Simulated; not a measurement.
# An interface of SrTiO3 on Si

The task, for Si: build the interface, and read its line-up and energy.

Program: an electronic-structure code. Level of theory: DFT PBE, scalar-relativistic, plane waves, PAW. These are calculated values, not measurements.

2 further runs of the same task are left out: 2 set aside as unsound or not needed.

## Step 1: Starting point

Symmetry: Fd-3m, No. 227, cubic system. The conventional cell has a = 5.470 Å, b = 5.470 Å, c = 5.470 Å, α = 90.00°, β = 90.00°, γ = 90.00°. Around Si (site symmetry -43m) lie 4 Si at 2.37 Å.

As a file:

```xyz
2
Lattice="0.0000 2.7349 2.7349 2.7349 0.0000 2.7349 2.7349 2.7349 0.0000" Properties=species:S:1:pos:R:3 pbc="T T T"
Si    2.7349    2.7349    2.7349
Si    4.1023    4.1023    4.1023
```

It is the result of an earlier relaxation at this level (volume 20.46 Å³/atom; gap on the mesh: 0.62 eV).

## Step 2: Building the stack

15 atoms of SrTiO3 (110) lie on 8 atoms of Si (110), with vacuum above and below. The planes that meet are Si and O. The film is shifted by (0.5, 0.5) of the plane's vectors.

The stack as built. Layers, bottom to top:

| plane | atoms per cell | height over the lowest (Å) |
| --- | --- | --- |
| 1 | Si2 | 0.00 |
| 2 | Si2 | 1.93 |
| 3 | Si2 | 3.87 |
| 4 | Si2 | 5.80 |
| 5 | O2 | 7.21 |
| 6 | SrTiO | 8.62 |
| 7 | O2 | 10.03 |
| 8 | SrTiO | 11.43 |
| 9 | O2 | 12.84 |
| 10 | SrTiO | 14.25 |

## Step 3: The interface relaxed

File input.yaml:

```yaml
crystal:
  lattice:
    - [3.8677060746, 0.0, 0.0]
    - [0.0, 5.469762386, 0.0]
    - [0.0, 0.0, 29.2494192284]
  atoms:
    - { symbol: Si, position: [0.5, 0.0, 0.2564153477] }
    - { symbol: Si, position: [0.0, 0.75, 0.2564153477] }
    - { symbol: Si, position: [0.0, 0.5, 0.3225312942] }
    - { symbol: Si, position: [0.5, 0.25, 0.3225312942] }
    - { symbol: Si, position: [0.5, 0.0, 0.3886472407] }
    - { symbol: Si, position: [0.0, 0.75, 0.3886472407] }
    - { symbol: Si, position: [0.0, 0.5, 0.4547631872] }
    - { symbol: Si, position: [0.5, 0.25, 0.4547631872] }
    - { symbol: O, position: [0.0, 0.75, 0.5029692726] }
    - { symbol: O, position: [0.0, 0.25, 0.5029692726] }
    - { symbol: Sr, position: [0.5, 0.5000014962, 0.5510923485] }
    - { symbol: Ti, position: [0.0, 1.4962e-06, 0.5510923485] }
    - { symbol: O, position: [0.5, 1.4962e-06, 0.5510923485] }
    - { symbol: O, position: [0.0, 0.2500029923, 0.5992154245] }
    - { symbol: O, position: [0.0, 0.7500029923, 0.5992154245] }
    - { symbol: Sr, position: [0.5, 4.4885e-06, 0.6473385004] }
    - { symbol: Ti, position: [0.0, 0.5000044885, 0.6473385004] }
    - { symbol: O, position: [0.5, 0.5000044885, 0.6473385004] }
    - { symbol: O, position: [0.0, 0.7500059847, 0.6954615764] }
    - { symbol: O, position: [0.0, 0.2500059847, 0.6954615764] }
    - { symbol: Sr, position: [0.5, 0.5000074808, 0.7435846523] }
    - { symbol: Ti, position: [0.0, 7.4808e-06, 0.7435846523] }
    - { symbol: O, position: [0.5, 7.4808e-06, 0.7435846523] }
basis:
  ecutwfc: 420
kpoints:
  mp_grid: { grid: [7, 5, 1] }
hamiltonian:
  xc: pbe
scf:
  occupations: { method: gaussian, width: 0.05 }
output:
  forces: true
  eigenvalues: true
  populations: true
  write_density: true
  write_potential: true
  elf: true
  volumetric_format: npy
relax:
  adjacent_minimum: "off"
  f_tol: 0.03
  max_steps: 70
efield:
  axis: 3
  dipole_correction: true
  ramp_width: 0.04
```

Run with:

```
$ dft run input.yaml --threads 4 --pin off --max-ram 10240MiB --backend cpu --events-out ev --progress --plain --runs-dir out
```

Output:

```text
Warning: RAYON_NUM_THREADS=4 ignored (pool sized by the plan → 4); use --threads N
Engine: dft, x86_64-unknown-linux-gnu
Pseudopotentials: kind: paw
Pseudopotential: Si, paw, valence charge 4, recommended cutoff 420 eV (normal), Si.paw
Pseudopotential: O, paw, valence charge 6, recommended cutoff 420 eV (normal), O.paw
Pseudopotential: Sr, paw, valence charge 10, recommended cutoff 420 eV (normal), Sr.paw
Pseudopotential: Ti, paw, valence charge 12, recommended cutoff 420 eV (normal), Ti.paw
Functional definition: PBE
  parameter kappa = 0.804
  parameter beta = 0.06672455060314922
  exchange = pbe_x(kappa = kappa, mu = beta*pi^2/3)
  correlation = pbe_c(beta = beta)
Crystal: 23 atoms, lattice volume = 618.784 Å³
Basis set: ecut = 420 eV, 12147 PW (Γ), exchange–correlation on 54×80×400 points (8 copies of the dense FFT grid, shifted against one another)
Bands: 99, of which v1, the nominal top of the filled ones, is band 76 counted from 1 (75 counted from 0)
Symmetry: 2 space group operations
Space group: Pm (ITA 6), of the structure as read, at distance tolerance 8.5e-5 Å
k-points: 12 of 35 (time reversal used)
Non-local potential: Si, projectors of the file, l = 0: 2, l = 1: 2, l = 2: 2
Non-local potential: O, projectors of the file, l = 0: 2, l = 1: 2, l = 2: 1
Non-local potential: Sr, projectors of the file, l = 0: 3, l = 1: 2, l = 2: 2
Non-local potential: Ti, projectors of the file, l = 0: 3, l = 1: 2, l = 2: 3, l = 3: 1
PAW form: soft (Blöchl's): semilocal exchange-correlation on the pseudo side does not see the compensation charge
PAW one-centre angular grid: Si, 110 points (default); XC on 64 Gauss nodes
PAW one-centre angular grid: O, 110 points (default); XC on 64 Gauss nodes
PAW one-centre angular grid: Sr, 110 points (default); XC on 64 Gauss nodes
PAW one-centre angular grid: Ti, 590 points (default); XC on 64 Gauss nodes
Initial density: superposition of atomic densities (neutral atoms: chi_scale 0, normalization atom), corrected by the library's trained network
Initial wavefunctions: pseudopotential atomic-orbital guess
Functional: x = pbe(κ = 0.804, μ = 0.2195149727645171), c = pbe(β = 0.06672455060314922)
SCF iter   1: F=—  HF=-28340.166291 eV  |F-HF|=—  |Δ(HF+E_count)|=         —  Δρ=8.41e-3  dr2=1.25e1  ethr=1.77e-3  p=0.198 e·Å  D=5.78e-2 V/Å  ΔV_dip=-1.69 eV  dr2_dipole=1.31e1  V_vac-E_F(+/−)=3.32/5.01 eV  ⟨swp⟩=9.9  Hψ=6776  notcnv=0  defer=44
efield: sawtooth ramp at fractional position 0.9800 (placed from the atoms, in the widest stretch of the axis that holds none; the zero of the levels goes with the place), width 0.0400; the density the first Hamiltonian is built on has a dipole p = 0.198 e·Å; the dipole correction subtracts the counter field D = 5.78e-2 V/Å, which shifts the + side's vacuum level by -1.69 eV against the − side's; the planar-averaged density in the ramp window peaks in size at 4.9e-5 e/Å³
preconditioner: auto → LDOS  [metal: Δε(μ)=0.006 eV  Ē_g=10.563 eV  σ=0.050 eV  W_gap=0.07  n_scr=108 (ndim 8)  ℏωp=16.5 eV  f_vac=0.387  D(μ)=11.85/eV (n_scr^D=60)  β→1.0]
SCF iter   2: F=—  HF=-28340.196814 eV  |F-HF|=—  |Δ(HF+E_count)|=   3.05e-2  Δρ=1.13e-2  dr2=1.24e1  ethr=1.77e-3  p=0.128 e·Å  D=3.76e-2 V/Å  ΔV_dip=-1.10 eV  dr2_dipole=1.29e1  V_vac-E_F(+/−)=3.58/4.68 eV  ⟨swp⟩=2.0  Hψ=1453  notcnv=0  defer=162
SCF iter   3: F=—  HF=-28340.014424 eV  |F-HF|=—  |Δ(HF+E_count)|=   1.82e-1  Δρ=4.51e-3  dr2=1.25e0  ethr=1.77e-3  p=0.156 e·Å  D=4.57e-2 V/Å  ΔV_dip=-1.34 eV  dr2_dipole=1.10e0  V_vac-E_F(+/−)=3.52/4.86 eV  ⟨swp⟩=1.8  Hψ=1031  notcnv=0  defer=162
SCF iter   4: F=—  HF=-28340.001908 eV  |F-HF|=—  |Δ(HF+E_count)|=   1.25e-2  Δρ=2.80e-3  dr2=9.98e-1  ethr=8.21e-4  p=0.165 e·Å  D=4.81e-2 V/Å  ΔV_dip=-1.41 eV  dr2_dipole=9.86e-1  V_vac-E_F(+/−)=3.52/4.93 eV  ⟨swp⟩=1.6  Hψ=1148  notcnv=0  defer=154
SCF iter   5: F=—  HF=-28339.997925 eV  |F-HF|=—  |Δ(HF+E_count)|=   3.98e-3  Δρ=9.85e-4  dr2=5.95e-2  ethr=6.57e-4  p=0.162 e·Å  D=4.73e-2 V/Å  ΔV_dip=-1.38 eV  dr2_dipole=5.35e-2  V_vac-E_F(+/−)=3.52/4.91 eV  ⟨swp⟩=1.0  Hψ=1131  notcnv=0  defer=128
SCF iter   6: F=—  HF=-28339.997803 eV  |F-HF|=—  |Δ(HF+E_count)|=   1.22e-4  Δρ=9.91e-4  dr2=1.29e-2  ethr=3.91e-5  p=0.160 e·Å  D=4.67e-2 V/Å  ΔV_dip=-1.37 eV  dr2_dipole=4.79e-3  V_vac-E_F(+/−)=3.53/4.90 eV  ⟨swp⟩=1.8  Hψ=1281  notcnv=0  defer=174
SCF iter   7: F=—  HF=-28339.996572 eV  |F-HF|=—  |Δ(HF+E_count)|=   1.23e-3  Δρ=3.72e-4  dr2=3.67e-3  ethr=8.47e-6  p=0.159 e·Å  D=4.66e-2 V/Å  ΔV_dip=-1.36 eV  dr2_dipole=2.80e-3  V_vac-E_F(+/−)=3.53/4.90 eV  ⟨swp⟩=2.0  Hψ=1539  notcnv=0  defer=173
SCF iter   8: F=—  HF=-28339.996497 eV  |F-HF|=—  |Δ(HF+E_count)|=   7.44e-5  Δρ=1.80e-4  dr2=9.71e-4  ethr=2.42e-6  p=0.160 e·Å  D=4.67e-2 V/Å  ΔV_dip=-1.37 eV  dr2_dipole=7.56e-4  V_vac-E_F(+/−)=3.53/4.90 eV  ⟨swp⟩=2.0  Hψ=1236  notcnv=0  defer=174
SCF iter   9: F=—  HF=-28339.996514 eV  |F-HF|=—  |Δ(HF+E_count)|=   1.65e-5  Δρ=1.21e-4  dr2=1.28e-4  ethr=6.39e-7  p=0.160 e·Å  D=4.68e-2 V/Å  ΔV_dip=-1.37 eV  dr2_dipole=4.01e-6  V_vac-E_F(+/−)=3.53/4.90 eV  ⟨swp⟩=2.0  Hψ=1376  notcnv=0  defer=174
SCF iter  10: F=—  HF=-28339.996503 eV  |F-HF|=—  |Δ(HF+E_count)|=   1.05e-5  Δρ=4.64e-5  dr2=4.48e-5  ethr=8.43e-8  p=0.160 e·Å  D=4.69e-2 V/Å  ΔV_dip=-1.37 eV  dr2_dipole=5.25e-6  V_vac-E_F(+/−)=3.53/4.90 eV  ⟨swp⟩=2.0  Hψ=1676  notcnv=0  defer=174
SCF iter  11: F=-28339.996494 eV  HF=-28339.996502 eV  |F-HF|=8.64e-6  |Δ(HF+E_count)|=   9.14e-7  Δρ=2.42e-5  dr2=1.14e-5  ethr=1.48e-8  p=0.160 e·Å  D=4.69e-2 V/Å  ΔV_dip=-1.37 eV  dr2_dipole=3.15e-7  V_vac-E_F(+/−)=3.53/4.90 eV  ⟨swp⟩=27.2  Hψ=15474  notcnv=0
WARN: efield: at this solve's end the planar-averaged density reaches 1.03e-5 e/Å³ inside the ramp window [0.9458, 0.0542] (bound 1e-5 e/Å³); the window's nearer edge stands 5.92 Å from this solve's nearest atom along the axis. Its work functions, free energy, forces, stress, dipole, levels and responses can be off, and this figure does not tell by how much. A short vacuum, a low `basis.ecutwfc` or `basis.ecutrho_ratio` and negative occupations (`scf.occupations.method`) can put density there. See the manual's quickstart, § The vacuum guard
SCF 1 converged in 11 iterations: F = -28339.996494 eV  dr2 = 1.14e-5
relax step   1: F+E_penalty+E_count = -28339.99649375 eV  Δ(F+E_penalty+E_count) = +0.000e0 eV  max|allowed force component| = 2.726e0 eV/Å  Δτ_max = 0.0000 Å  (11 SCF iters, dr2 threshold 2.25e-5 eV, accepted)
[... from here on, the SCF cycles and remarks between the steps are left out, and one step in 5 is shown ...]
relax step   2: F+E_penalty+E_count = -28341.14841729 eV  Δ(F+E_penalty+E_count) = -1.152e0 eV  max|allowed force component| = 2.379e0 eV/Å  Δτ_max = 0.1950 Å  (11 SCF iters, dr2 threshold 1.00e-4 eV, accepted)
relax step   5: F+E_penalty+E_count = -28343.00199064 eV  Δ(F+E_penalty+E_count) = -3.701e-1 eV  max|allowed force component| = 5.746e-1 eV/Å  Δτ_max = 0.1983 Å  (9 SCF iters, dr2 threshold 1.00e-4 eV, accepted)
relax step  10: F+E_penalty+E_count = -28343.75710170 eV  Δ(F+E_penalty+E_count) = -6.747e-2 eV  max|allowed force component| = 3.357e-1 eV/Å  Δτ_max = 0.1933 Å  (8 SCF iters, dr2 threshold 1.00e-4 eV, accepted)
relax step  15: F+E_penalty+E_count = -28343.81290320 eV  Δ(F+E_penalty+E_count) = -3.907e-3 eV  max|allowed force component| = 1.159e-1 eV/Å  Δτ_max = 0.0483 Å  (12 SCF iters, accepted)
relax step  20: F+E_penalty+E_count = -28343.81614050 eV  Δ(F+E_penalty+E_count) = +2.548e-4 eV  max|allowed force component| = 3.430e-2 eV/Å  Δτ_max = 0.0125 Å  (9 SCF iters, rejected (line search))
relax step  21: F+E_penalty+E_count = -28343.81645803 eV  Δ(F+E_penalty+E_count) = -6.273e-5 eV  max|allowed force component| = 1.313e-2 eV/Å  Δτ_max = 0.0063 Å  (9 SCF iters, accepted)
WARN: The output density's exchange-correlation potential varies sharply where the density is thin. Do not read a vacuum level from v_tot or v_xc, or from such a field of the output density. On a cell that repeats whose density bears no net charge and no dipole along the vacuum's axis use v_es (v_loc + v_h of the components); under efield.dipole_correction with no amplitude use v_es + v_field, which holds any external_charges[].barrier, or the levels of the report's work_function block, which leave it out; under a non-zero efield.amplitude the vacuum is tilted and has no level; on a cell that repeats and bears such a dipole with no correction it is tilted too, and efield.dipole_correction with no amplitude gives each side of its ramp a level where efield: is served; in a cell that repeats whose density bears a net charge (total_charge, or a fill off its count) it is curved and has none; of a slab under crystal.periodic whose density bears no net charge use v_es, which has a level on each side, short of where the two are joined; of another it falls or rises all the way out and has none; of a slab beside external_charges read slab_vacuum_level instead, which it has where they leave it neutral. The grid or the basis barely resolves most such structure, and the values can differ between equally converged runs; as a rule a tighter scf.convergence.dr2_threshold does not remove it. Where the density itself ripples (under the LDA too) a higher basis.ecutwfc lessens it. The files hold the spikes' plane waves up to the density's cutoff. Files: v_tot_of_output_density and the like, and their columns of v_z.tsv (output.write_potential); v_xc_of_output_density and the like, and their columns of v_comp_z.tsv (output.write_potential_components). Measured: with its Gaussian average of σ = 0.25 Å subtracted twice, the exchange-correlation potential is over 0.1 eV at 745 of the grid points where the equally averaged density (valence and model cores) is under 1e-3 e/Å³, and 0.618 eV at the most among them, at an averaged density of 2.8e-7 e/Å³. The input density's (outcome.potential() and, of a run that writes arrays, v_tot and v_xc) is over 0.1 eV, so measured, at 85 points of its own thin density, 0.250 eV at the most. See output.write_potential in the manual, Limitations
SCF converged after 9 iterations
Free energy (F): -28343.816458 eV
Harris-Foulkes:  -28343.816458 eV  (|F-HF|=7.05e-8)
Internal energy: -28343.807238 eV  (E = F + TS)
E sigma→0 (E₀):  -28343.811848 eV
Entropy (-TS):   -0.009220 eV (-0.401 meV/atom)
Fermi energy:    3.626810 eV
Dipole field:    D = 0.082438 V/Å  (p = 0.281907 e·Å, saw-weighted, corrected)
Work function:   Φ+ = 2.6991 eV   Φ− = 5.1105 eV
Levels:          The Fermi level and band energies are counted from a zero that moves with the ramp; work functions are not
--- Per-component energies (eV) ---
  E_band       = -1746.208538
  E_kinetic    = 3457.902189
  E_local      = -144903.408214  (includes V_loc(G=0)·N_el)
  E_nonlocal   = 1256.587228
  E_hartree    = 70757.528715
  E_xc         = -1923.501500
  E_vxc        = -2080.498492  (∫ρ·V_xc dr)
  E_paw        = -16744.774225  (= ΣΔE_a)
  E_vpaw       = -965.992786  (= ΣTr[D̂ρ^β])
  E_aug_tail   = 0.022393  (compensation charges beyond the density's cutoff)
  E_efield     = 0.011620  (sawtooth field / dipole correction)
  E_vefield    = -25.862260  (∫n·V_field dr)
  E_ewald      = 59755.824556
  E_smearing   = -0.009220  (= −TS)
  E_closure    = -0.000000  (closes the sum)
  Σ components = -28343.816458   (vs F -28343.816458, Δ=0.00e0)
--- Forces (eV/Å), atoms counted from 1 ---
  atom   1  Si     0.00000000     0.00027889     0.00100613
  atom   2  Si     0.00000000    -0.00036491     0.00028322
  atom   3  Si     0.00000000     0.00200842    -0.00539839
  atom   4  Si     0.00000000    -0.00000779     0.00422019
  atom   5  Si     0.00000000    -0.00351240    -0.00408731
  atom   6  Si     0.00000000     0.00106528     0.00530833
  atom   7  Si     0.00000000    -0.00180812     0.00335940
  atom   8  Si     0.00000000     0.00102948    -0.00020208
  atom   9  O      0.00000000    -0.00556762    -0.00646633
  atom  10  O      0.00000000     0.00221571     0.00274404
  atom  11  Sr     0.00000000    -0.01313143    -0.00347833
  atom  12  Ti     0.00000000     0.00464964     0.00133574
  atom  13  O      0.00000000     0.00078289    -0.00095277
  atom  14  O      0.00000000     0.00084937    -0.00312060
  atom  15  O      0.00000000     0.00193566     0.00374012
  atom  16  Sr     0.00000000     0.00320940     0.00067284
  atom  17  Ti     0.00000000     0.00689611     0.00348625
  atom  18  O      0.00000000    -0.00081262    -0.00117487
  atom  19  O      0.00000000     0.00068486    -0.00012615
  atom  20  O      0.00000000     0.00260060    -0.00140694
  atom  21  Sr     0.00000000    -0.00311051     0.00287164
  atom  22  Ti     0.00000000     0.00338383    -0.00254972
  atom  23  O      0.00000000    -0.00334689     0.00003036
  max |Σ_I F_I| component: 9.48e-5 eV/Å
--- Band table (eV; the first three rows and the last of 12) ---
[... 4 lines left out ...]
--- Relaxed structure (21 steps of the walk, 16 accepted, 0 SCFs on fresh bases) ---
  F+E_penalty+E_count = -28343.81645803 eV   max|allowed force component| = 1.313e-2 eV/Å
  atoms:
    - { symbol: Si, position: [0.49999999999999994, 0.11204580278422188, 0.23580542038488553] }
    - { symbol: Si, position: [0.0, 0.9203920692213946, 0.26488936983976996] }
    - { symbol: Si, position: [0.0, 0.5800663545061696, 0.3119289165320886] }
    - { symbol: Si, position: [0.49999999999999994, 0.3267643375438171, 0.30645591927322147] }
    - { symbol: Si, position: [0.49999999999999994, 0.09728778368629497, 0.3762825787659935] }
    - { symbol: Si, position: [0.0, 0.8295733711772034, 0.3791839386441696] }
    - { symbol: Si, position: [0.0, 0.4428501335593385, 0.468786130091083] }
    - { symbol: Si, position: [0.49999999999999994, 0.4607049392500002, 0.42223972814052924] }
    - { symbol: O, position: [0.0, 0.6791133970346767, 0.5068953128947017] }
    - { symbol: O, position: [0.0, 0.22240270000129542, 0.5098483143081657] }
    - { symbol: Sr, position: [0.49999999999999994, 0.441955875741329, 0.5563358492798318] }
    - { symbol: Ti, position: [0.0, -0.06087967329356867, 0.5488110822979523] }
    - { symbol: O, position: [0.49999999999999994, -0.04909378340699789, 0.5570004015424448] }
    - { symbol: O, position: [0.0, 0.19047080703062427, 0.6064618891856897] }
    - { symbol: O, position: [0.0, 0.6946476442442696, 0.6032780699545112] }
    - { symbol: Sr, position: [0.49999999999999994, -0.05909094290913824, 0.6434308953018847] }
    - { symbol: Ti, position: [0.0, 0.44265622624392814, 0.6492278268150659] }
    - { symbol: O, position: [0.49999999999999994, 0.4566259113756427, 0.6546915947731522] }
    - { symbol: O, position: [0.0, 0.703248547491715, 0.7058776711731731] }
    - { symbol: O, position: [0.0, 0.20800847839911454, 0.706405840120672] }
    - { symbol: Sr, position: [0.49999999999999994, 0.4508545006172453, 0.7402154797677168] }
    - { symbol: Ti, position: [0.0, -0.048344273011006425, 0.7474957705482245] }
    - { symbol: O, position: [0.49999999999999994, -0.04220185678757014, 0.7645051905650708] }
--- Löwdin populations: 23 sites ---
  site symbol       q [e]
     0     Si      4.0816
     1     Si      3.8002
     2     Si      3.9739
     3     Si      3.9182
     4     Si      3.9606
     5     Si      4.0006
     6     Si      3.1763
     7     Si      4.1193
     8      O      6.7669
     9      O      6.8111
    10     Sr      8.2461
    11     Ti     10.7681
    12      O      6.8510
    13      O      6.8995
    14      O      6.9181
    15     Sr      8.2751
    16     Ti     10.9196
    17      O      6.8989
    18      O      6.8744
    19      O      6.8738
    20     Sr      8.3996
    21     Ti     10.9713
    22      O      6.8838
  spilling = 0.010604 (of n_electrons = 152.000000)
```

Wall time 15 min (4 threads of Intel Xeon Platinum 8259CL at 2.50GHz (Skylake/Cascade Lake), shared host); peak memory 2.1 GiB.

Step by step:

| step | E - E(step 1) (eV/cell) | largest force component (eV/Å) |
| --- | --- | --- |
| 1 | 0.0000 | 2.7255 |
| 2 | -1.1519 | 2.3787 |
| 3 | -2.1579 | 1.2178 |
| 4 | -2.6354 | 0.9248 |
| 5 | -3.0055 | 0.5746 |
| 6 | -3.2670 | 0.3478 |
| 7 | -3.4166 | 0.3413 |
| 8 | -3.5570 | 0.6664 |
| 9 | -3.6931 | 0.4684 |
| 10 | -3.7606 | 0.3357 |
| 11 | -3.7829 | 0.3626 |
| 12 | -3.7797 | 0.2570 |
| 13 | -3.8125 | 0.0540 |
| 14 | -3.8090 | 0.1618 |
| 15 | -3.8164 | 0.1159 |
| 16 | -3.8164 | 0.0991 |
| 17 | -3.8193 | 0.0702 |
| 18 | -3.8185 | 0.1226 |
| 19 | -3.8199 | 0.0331 |
| 20 | -3.8196 | 0.0343 |
| 21 | -3.8200 | 0.0131 |

Step 1 is the start. Steps 12, 14, 16, 18, 20 were tried and not accepted.

A dipole layer in the vacuum cancels the field that periodic copies would set up if the slab's two faces differ.

From the log: work function 2.70 eV (top face), 5.11 eV (bottom face); gap on the mesh 0.03 eV, too small against the smearing to count; dipole along +c 0.282 e·Å per cell.

Plane-averaged electrostatic potential energy of an electron across the slab, counted from the Fermi level:

(z (Å), V (eV)): (1.17, 5.11), (1.75, 5.11), (2.34, 5.11), (2.92, 5.11), (3.51, 5.11), (3.80, 5.10), (4.39, 5.08), (4.97, 4.98), (5.56, 4.48), (6.14, 2.32), (6.73, -2.67), (7.31, -4.94), (7.90, -4.14), (8.19, -3.87), (8.77, -8.03), (9.36, -6.77), (9.94, -0.20), (10.53, -4.20), (11.11, -9.17), (11.70, -4.63), (12.28, -3.69), (12.58, -2.94), (13.16, -1.55), (13.75, -3.01), (14.33, -1.86), (14.92, -4.88), (15.50, -5.83), (16.09, -17.18), (16.67, -11.28), (16.96, -4.19), (17.55, -5.24), (18.13, -6.68), (18.72, -16.44), (19.30, -12.88), (19.89, -1.93), (20.47, -5.28), (21.06, -8.84), (21.35, -12.37), (21.94, -15.47), (22.52, -7.01), (23.11, 0.27), (23.69, 1.98), (24.28, 2.45), (24.86, 2.61), (25.45, 2.67), (25.74, 2.68), (26.32, 2.69), (26.91, 2.70), (27.49, 2.70), (28.08, 2.70)

Site by site:

| atom | Löwdin electrons |
| --- | --- |
| Si1 | 4.08 |
| Si2 | 3.80 |
| Si3 | 3.97 |
| Si4 | 3.92 |
| Si5 | 3.96 |
| Si6 | 4.00 |
| Si7 | 3.18 |
| Si8 | 4.12 |
| O9 | 6.77 |
| O10 | 6.81 |
| Sr11 | 8.25 |
| Ti12 | 10.77 |
| O13 | 6.85 |
| O14 | 6.90 |
| O15 | 6.92 |
| Sr16 | 8.28 |
| Ti17 | 10.92 |
| O18 | 6.90 |
| O19 | 6.87 |
| O20 | 6.87 |
| Sr21 | 8.40 |
| Ti22 | 10.97 |
| O23 | 6.88 |

The Löwdin counts miss 1.61 of the 152 electrons, which the atomic orbitals do not span, so they are no charges.

Density in a lattice plane of the grid's cell (edges 3.87 and 29.25 Å, at 0.442 of the third edge), which holds Si and Sr and Ti and O.

Ten even steps from '0' (0.00 e/Å³) to '9' (9.91 e/Å³):
```
000000
000000
000000
000000
001210
000000
921612
000000
001110
000000
000000
000000
000000
000000
000000
000000
000000
000000
000000
000000
```
Columns run along the first of these edges and rows up along the second, over one cell in 6 and 20 even steps from the bottom left corner. Atoms in the plane (fractional): Si at (0.00, 0.47), Si at (0.50, 0.42), Sr at (0.50, 0.56), Ti at (0.00, 0.65), O at (0.50, 0.65), Sr at (0.50, 0.74).

ELF in the same plane.

Values, 12 rows by 6 columns:
```
0.01 0.00 0.00 0.00 0.00 0.00
0.83 0.54 0.09 0.02 0.09 0.54
0.05 0.15 0.85 0.31 0.85 0.15
0.66 0.30 0.75 0.71 0.75 0.30
0.07 0.04 0.62 0.85 0.62 0.04
0.24 0.20 0.09 0.04 0.09 0.20
0.18 0.50 0.48 0.43 0.48 0.50
0.55 0.75 0.69 0.46 0.69 0.75
0.05 0.05 0.20 0.37 0.20 0.05
0.00 0.02 0.19 0.34 0.19 0.02
0.00 0.00 0.00 0.00 0.00 0.00
0.00 0.00 0.00 0.00 0.00 0.00
```
Columns run along the first of these edges and rows up along the second, over one cell in 6 and 12 even steps from the bottom left corner. Atoms in the plane (fractional): Si at (0.00, 0.47), Si at (0.50, 0.42), Sr at (0.50, 0.56), Ti at (0.00, 0.65), O at (0.50, 0.65), Sr at (0.50, 0.74).

Both are smooth fields of the valence electrons: close to the nuclei they are not physical.

Outside the cores ELF peaks at 0.98 beside Si, off the lines to its neighbours, 1.1 Å from Si; 0.96 on the Si–Si line, 1.0 Å from Si; 0.85 beside O, off the lines to its neighbours, 0.7 Å from O.

(Part 1 of 2 ends here.)
